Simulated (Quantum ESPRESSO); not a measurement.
# LuH2 (Fm-3m) in Quantum ESPRESSO: notebook, part 3 of 3

Quantum ESPRESSO 7.5.

### Step 4. Wannier functions, PBE

Input file pw.in:

```
&CONTROL
  calculation = 'scf'
  prefix = 'pwscf'
  outdir = './tmp'
  pseudo_dir = './pseudo'
  tprnfor = .true.
  tstress = .true.
  disk_io = 'low'
/
&SYSTEM
  ibrav = 0
  nat = 3
  ntyp = 2
  ecutwfc = 40
  ecutrho = 240
  nbnd = 21
  occupations = 'smearing'
  smearing = 'fd'
  degauss = 0.00367493
/
&ELECTRONS
  conv_thr = 6d-10
  electron_maxstep = 120
  mixing_beta = 0.5
/
ATOMIC_SPECIES
Lu   174.9668 Lu.GGA_PBE-JTH.UPF
H      1.0080 H.GGA_PBE-JTH.UPF
CELL_PARAMETERS angstrom
   0.0000000000    2.5165000000    2.5165000000
   2.5165000000    0.0000000000    2.5165000000
   2.5165000000    2.5165000000    0.0000000000
ATOMIC_POSITIONS crystal
Lu     0.0000000000    0.0000000000    0.0000000000
H      0.7500000000    0.7500000000    0.7500000000
H      0.2500000000    0.2500000000    0.2500000000
K_POINTS automatic
7 7 7 0 0 0
```

Input file nscf.in:

```
&CONTROL
  calculation = 'nscf'
  prefix = 'pwscf'
  outdir = './tmp'
  pseudo_dir = './pseudo'
  disk_io = 'low'
/
&SYSTEM
  ibrav = 0
  nat = 3
  ntyp = 2
  ecutwfc = 40
  ecutrho = 240
  nbnd = 24
  occupations = 'smearing'
  smearing = 'fd'
  degauss = 0.00367493
  nosym = .true.
  noinv = .true.
/
&ELECTRONS
  conv_thr = 1d-09
  electron_maxstep = 120
  mixing_beta = 0.5
  diago_full_acc = .true.
/
ATOMIC_SPECIES
Lu   174.9668 Lu.GGA_PBE-JTH.UPF
H      1.0080 H.GGA_PBE-JTH.UPF
CELL_PARAMETERS angstrom
   0.0000000000    2.5165000000    2.5165000000
   2.5165000000    0.0000000000    2.5165000000
   2.5165000000    2.5165000000    0.0000000000
ATOMIC_POSITIONS crystal
Lu     0.0000000000    0.0000000000    0.0000000000
H      0.7500000000    0.7500000000    0.7500000000
H      0.2500000000    0.2500000000    0.2500000000
K_POINTS crystal
125
  0.00000000   0.00000000   0.00000000 8.00000000e-03
  0.00000000   0.00000000   0.20000000 8.00000000e-03
  0.00000000   0.00000000   0.40000000 8.00000000e-03
  0.00000000   0.00000000   0.60000000 8.00000000e-03
  0.00000000   0.00000000   0.80000000 8.00000000e-03
  0.00000000   0.20000000   0.00000000 8.00000000e-03
[... 117 lines left out ...]
  0.80000000   0.80000000   0.60000000 8.00000000e-03
  0.80000000   0.80000000   0.80000000 8.00000000e-03
```

Input file pw2wan.in:

```
&INPUTPP
  prefix = 'pwscf'
  outdir = './tmp'
  seedname = 'w'
  write_mmn = .true.
  write_amn = .true.
  scdm_proj = .true.
  scdm_entanglement = 'erfc'
  scdm_mu = 18.2
  scdm_sigma = 3
/
```

Input file bands.in:

```
&CONTROL
  calculation = 'bands'
  prefix = 'pwscf'
  outdir = './tmp'
  pseudo_dir = './pseudo'
  disk_io = 'low'
/
&SYSTEM
  ibrav = 0
  nat = 3
  ntyp = 2
  ecutwfc = 40
  ecutrho = 240
  nbnd = 24
  occupations = 'smearing'
  smearing = 'fd'
  degauss = 0.00367493
/
&ELECTRONS
  conv_thr = 1d-08
  electron_maxstep = 120
  mixing_beta = 0.5
  diago_full_acc = .true.
/
ATOMIC_SPECIES
Lu   174.9668 Lu.GGA_PBE-JTH.UPF
H      1.0080 H.GGA_PBE-JTH.UPF
CELL_PARAMETERS angstrom
   0.0000000000    2.5165000000    2.5165000000
   2.5165000000    0.0000000000    2.5165000000
   2.5165000000    2.5165000000    0.0000000000
ATOMIC_POSITIONS crystal
Lu     0.0000000000    0.0000000000    0.0000000000
H      0.7500000000    0.7500000000    0.7500000000
H      0.2500000000    0.2500000000    0.2500000000
K_POINTS crystal
77
  0.00000000   0.00000000   0.00000000 1
  0.04166700   0.00000000   0.04166700 1
  0.08333300   0.00000000   0.08333300 1
  0.12500000   0.00000000   0.12500000 1
  0.16666700   0.00000000   0.16666700 1
  0.20833300   0.00000000   0.20833300 1
[... 69 lines left out ...]
  0.53125000   0.06250000   0.53125000 1
  0.50000000   0.00000000   0.50000000 1
```

Input file w.win:

```
num_wann = 11
num_bands = 20
auto_projections = true
dis_num_iter = 0
num_iter = 400
conv_tol = 1.0d-9
conv_window = 4
num_print_cycles = 40
fermi_energy = 15.6997
bands_plot = true
write_hr = true
mp_grid = 5 5 5
exclude_bands = 1-4
begin unit_cell_cart
ang
  0.0000000000   2.5165000000   2.5165000000
  2.5165000000   0.0000000000   2.5165000000
  2.5165000000   2.5165000000   0.0000000000
end unit_cell_cart
begin atoms_frac
Lu   0.0000000000   0.0000000000   0.0000000000
H    0.7500000000   0.7500000000   0.7500000000
H    0.2500000000   0.2500000000   0.2500000000
end atoms_frac
begin kpoint_path
G   0.0000000000   0.0000000000   0.0000000000  X   0.5000000000   0.0000000000   0.5000000000
X   0.5000000000   0.0000000000   0.5000000000  W   0.5000000000   0.2500000000   0.7500000000
W   0.5000000000   0.2500000000   0.7500000000  K   0.3750000000   0.3750000000   0.7500000000
K   0.3750000000   0.3750000000   0.7500000000  G   0.0000000000   0.0000000000   0.0000000000
G   0.0000000000   0.0000000000   0.0000000000  L   0.5000000000   0.5000000000   0.5000000000
L   0.5000000000   0.5000000000   0.5000000000  U   0.6250000000   0.2500000000   0.6250000000
U   0.6250000000   0.2500000000   0.6250000000  W   0.5000000000   0.2500000000   0.7500000000
W   0.5000000000   0.2500000000   0.7500000000  L   0.5000000000   0.5000000000   0.5000000000
L   0.5000000000   0.5000000000   0.5000000000  K   0.3750000000   0.3750000000   0.7500000000
U   0.6250000000   0.2500000000   0.6250000000  X   0.5000000000   0.0000000000   0.5000000000
end kpoint_path
bands_num_points = 12
begin kpoints
  0.00000000   0.00000000   0.00000000
  0.00000000   0.00000000   0.20000000
  0.00000000   0.00000000   0.40000000
  0.00000000   0.00000000   0.60000000
  0.00000000   0.00000000   0.80000000
  0.00000000   0.20000000   0.00000000
[... 117 lines left out ...]
  0.80000000   0.80000000   0.60000000
  0.80000000   0.80000000   0.80000000
end kpoints
```

Potentials or basis: JTH 2.0 PBE.

Run with:

```console
$ OMP_NUM_THREADS=1 pw.x -in pw.in > pw.out
$ OMP_NUM_THREADS=1 pw.x -in nscf.in > nscf.out
$ wannier90.x -pp w
$ OMP_NUM_THREADS=1 pw2wannier90.x -in pw2wan.in > pw2wan.out
$ wannier90.x w
$ OMP_NUM_THREADS=1 pw.x -in bands.in > bands.out
```

pw.out:

```text
This program is part of the open-source Quantum ESPRESSO suite
     for quantum simulation of materials; please cite
         "P. Giannozzi et al., J. Phys.:Condens. Matter 21 395502 (2009);
         "P. Giannozzi et al., J. Phys.:Condens. Matter 29 465901 (2017);
         "P. Giannozzi et al., J. Chem. Phys. 152 154105 (2020);
     in publications or presentations arising from this work. More details at

     file Lu.GGA_PBE-JTH.UPF: wavefunction(s)  5S 6S 5P 0P 5D 0D 4F 0F renormalized
     file H.GGA_PBE-JTH.UPF: wavefunction(s)  1S 0S 0P renormalized
     Message from routine setup:
     using ibrav=0 with symmetry is DISCOURAGED, use correct ibrav instead

     G-vector sticks info
     --------------------
     sticks:   dense  smooth     PW     G-vecs:    dense   smooth      PW
     Sum         745     499    163                13539     7391    1363

     Using Slab Decomposition

     bravais-lattice index     =            0
     lattice parameter (alat)  =       6.7253  a.u.
     unit-cell volume          =     215.0886 (a.u.)^3
     number of atoms/cell      =            3
     number of atomic types    =            2
     number of electrons       =        27.00
     number of Kohn-Sham states=           21
     kinetic-energy cutoff     =      40.0000  Ry
     charge density cutoff     =     240.0000  Ry
     scf convergence threshold =      6.0E-10
     mixing beta               =       0.5000
     number of iterations used =            8  plain     mixing
     Exchange-correlation= SLA PW PBX PBC
[... 194 lines left out ...]
     iteration # 16     ecut=    40.00 Ry     beta= 0.50
     Davidson diagonalization with overlap
     ethr =  3.72E-11,  avg # of iterations =  2.7

     End of self-consistent calculation

          k = 0.0000 0.0000 0.0000 (   941 PWs)   bands (ev):

   -40.3692 -10.9016 -10.9016 -10.9016   6.4932  10.6236  10.9179  10.9179
    10.9179  10.9857  10.9857  10.9857  15.5550  17.2748  17.2748  17.2748
    20.0717  20.0717  25.6523  28.7542  28.7542

          k = 0.1010 0.1010-0.1010 (   917 PWs)   bands (ev):
[... 85 lines left out ...]
   -40.3408 -11.2991 -11.0843 -11.0359  10.4787  10.6168  10.9172  10.9193
    10.9294  10.9492  10.9626  10.9979  11.6485  13.8504  20.4495  20.8343
    21.6167  22.2801  24.0923  24.2976  26.8223

          k = 0.4041 0.2020 0.0000 (   917 PWs)   bands (ev):

   -40.3497 -11.2003 -11.0342 -10.9699   9.0423  10.5914  10.9159  10.9418
    10.9450  10.9491  10.9512  10.9751  11.7569  16.2424  18.6615  19.1084
    21.5918  23.4834  23.9544  25.3750  26.7916

          k =-0.2020-0.4041 0.6061 (   918 PWs)   bands (ev):
[... 13 lines left out ...]
   -40.3413 -11.2078 -11.1737 -11.0312  10.4816  10.5971  10.9080  10.9227
    10.9316  10.9518  10.9580  11.1378  11.3938  14.7631  18.0839  21.2037
    21.2673  23.0163  23.4599  26.3944  27.4284

     the Fermi energy is    15.6997 ev

!    total energy              =   -1082.64245167 Ry
     total all-electron energy =     -1082.642452 Ry
     estimated scf accuracy    <          1.9E-10 Ry
     smearing contrib. (-TS)   =      -0.00020991 Ry
     internal energy E=F+TS    =   -1082.64224176 Ry

     The total energy is F=E-TS. E is the sum of the following terms:
     one-electron contribution =    -429.36697119 Ry
     hartree contribution      =     137.00408172 Ry
     xc contribution           =     -38.22793293 Ry
     ewald contribution        =    -310.91201768 Ry
     one-center paw contrib.   =    -441.13940168 Ry

     convergence has been achieved in  16 iterations

     Forces acting on atoms (cartesian axes, Ry/au):

     atom    1 type  1   force =     0.00000000    0.00000000    0.00000000
     atom    2 type  2   force =    -0.00000000    0.00000000   -0.00000000
     atom    3 type  2   force =     0.00000000   -0.00000000   -0.00000000

     Total force =     0.000000     Total SCF correction =     0.000000

     Computing stress (Cartesian axis) and pressure

          total   stress  (Ry/bohr**3)                   (kbar)     P=        3.24
   0.00002203  -0.00000000  -0.00000000            3.24       -0.00       -0.00
  -0.00000000   0.00002203  -0.00000000           -0.00        3.24       -0.00
  -0.00000000  -0.00000000   0.00002203           -0.00       -0.00        3.24

=------------------------------------------------------------------------------=
   JOB DONE.
=------------------------------------------------------------------------------=
```

nscf.out:

```text
This program is part of the open-source Quantum ESPRESSO suite
     for quantum simulation of materials; please cite
         "P. Giannozzi et al., J. Phys.:Condens. Matter 21 395502 (2009);
         "P. Giannozzi et al., J. Phys.:Condens. Matter 29 465901 (2017);
         "P. Giannozzi et al., J. Chem. Phys. 152 154105 (2020);
     in publications or presentations arising from this work. More details at

[... 95 lines left out ...]

     Number of k-points >= 100: set verbosity='high' to print the bands.

     the Fermi energy is    15.8959 ev
     (compare with:    15.6997 eV, computed in scf)

=------------------------------------------------------------------------------=
   JOB DONE.
=------------------------------------------------------------------------------=
```

w-pp.out:

```text
b_k Directions (Ang^-1)                          |
 |                           -----------------------                          |
 |            No.           x           y           z                         |
 |            ---        --------------------------------                     |
 |             1         0.249680    0.249680   -0.249680                     |
 |             2         0.249680   -0.249680    0.249680                     |
 |             3        -0.249680    0.249680    0.249680                     |
 |             4         0.249680    0.249680    0.249680                     |
 +----------------------------------------------------------------------------+

 Time to get kmesh              0.030 (sec)
 *============================================================================*
 |                              MEMORY ESTIMATE                               |
 *============================================================================*
 |                        Disentanglement            9.13 Mb                  |
 |                            Wannierise:            5.54 Mb                  |
 |                          plot_wannier:            5.54 Mb                  |
 *----------------------------------------------------------------------------*

 Starting a new Wannier90 calculation ...

 Time to write kmesh            0.039 (sec)

 Exiting... w.nnkp written.
```

Run time: 2.4 min. Hardware: 1 thread of Arm Neoverse V2, shared host; peak memory 0.17 GiB.

What came out:

- Free energy: -14730.1010 eV
- Pressure: 0.3 GPa
- Band gap on the k mesh: none (metal or under the smearing width)
- Total Wannier spread: 18.85 Å² over 11 functions
- RMS miss of the Wannier bands: 0.141 eV

Levels at the corners of the path, in eV from the Fermi level:
```tsv
point	band 11	band 12	band 13	band 14	band 15	band 16	band 17	band 18
Γ	-4.71	-4.71	-0.14	1.58	1.58	1.58	4.37	4.37
X	-4.74	-4.74	-3.96	-2.17	6.09	6.19	6.19	6.72
W	-4.75	-4.42	-4.42	-0.97	1.97	6.21	6.64	6.64
K	-4.73	-4.66	-4.17	-1.27	3.83	4.31	5.39	7.30
Γ	-4.71	-4.71	-0.14	1.58	1.58	1.58	4.37	4.37
L	-4.73	-4.71	-3.91	1.63	1.63	5.32	5.90	5.90
U	-4.73	-4.66	-4.17	-1.27	3.83	4.31	5.39	7.30
W	-4.75	-4.42	-4.42	-0.97	1.97	6.21	6.64	6.64
L	-4.73	-4.71	-3.91	1.63	1.63	5.32	5.90	5.90
K	-4.73	-4.66	-4.17	-1.27	3.83	4.31	5.39	7.30
U	-4.73	-4.66	-4.17	-1.27	3.83	4.31	5.39	7.30
X	-4.74	-4.74	-3.96	-2.17	6.09	6.19	6.19	6.72
```

Wannier functions:
```
function  nearest atom  distance (Å)  spread (Å²)  on-site energy from the reference level (eV)
       1          1 Lu          0.03         0.53                                         -4.67
       2          1 Lu          0.01         0.49                                         -4.72
       3          1 Lu          0.04         0.60                                         -4.58
       4          1 Lu          0.06         0.66                                         -4.51
       5          1 Lu          0.04         0.56                                         -4.61
       6          1 Lu          0.63         5.45                                          1.39
       7           2 H          0.05         1.83                                         -4.92
       8          1 Lu          0.02         0.55                                         -4.66
       9           3 H          0.17         2.10                                         -4.57
      10          1 Lu          0.03         0.56                                         -4.64
      11          1 Lu          0.21         5.52                                          1.76
```

Parts of the spread (Å²): invariant 14.98, diagonal 0.389, off-diagonal 3.48, total 18.85. Against the direct bands the interpolation misses by 141 meV (root mean square) and 787 meV at most, for states up to 1 eV over the reference level.

Caveat: the k mesh is coarse; the cutoff is low for these files, which shifts pressure and relaxed volume; spin-orbit coupling is left out, which moves the levels of the heavy elements.

### Step 5. The runs side by side

| task | level | potentials or basis | cell | k mesh | smearing | form of the LDA correlation | q mesh | k mesh for the Wannier functions | mesh quality | gap on the mesh (eV) | pressure (GPa) |
| --- | --- | --- | --- | --- | --- | --- | --- | --- | --- | --- | --- |
| phonons | LDA | JTH 2.0 LDA | relaxed | 9 × 9 × 9 | gaussian 0.136 eV | PW92 | - | - | not flagged | none | 0.1 |
| phonon dispersion | PBE | JTH 2.0 PBE | relaxed | 6 × 6 × 6 | gaussian 0.272 eV | - | 2 × 2 × 2 | - | coarse | none | 0.0 |
| Wannier functions | PBE | JTH 2.0 PBE | as given | 7 × 7 × 7 | fermi-dirac 0.05 eV | - | - | 5 × 5 × 5 | coarse | none | 0.3 |

Alike in all rows: no spin polarisation; cutoff (eV) 544.

Caveats: some runs use coarse meshes; the cutoff is low for these files, which shifts pressure and relaxed volume; the mesh is thin for the phonons of a metal (some runs); before the sum rule the acoustic modes lie tens of cm⁻¹ from zero, a sign that the density grid also shifts the optical modes (some runs); spin-orbit coupling is left out, which moves the levels of the heavy elements (some runs).

Absolute energies hang on the potentials; compare differences alone.
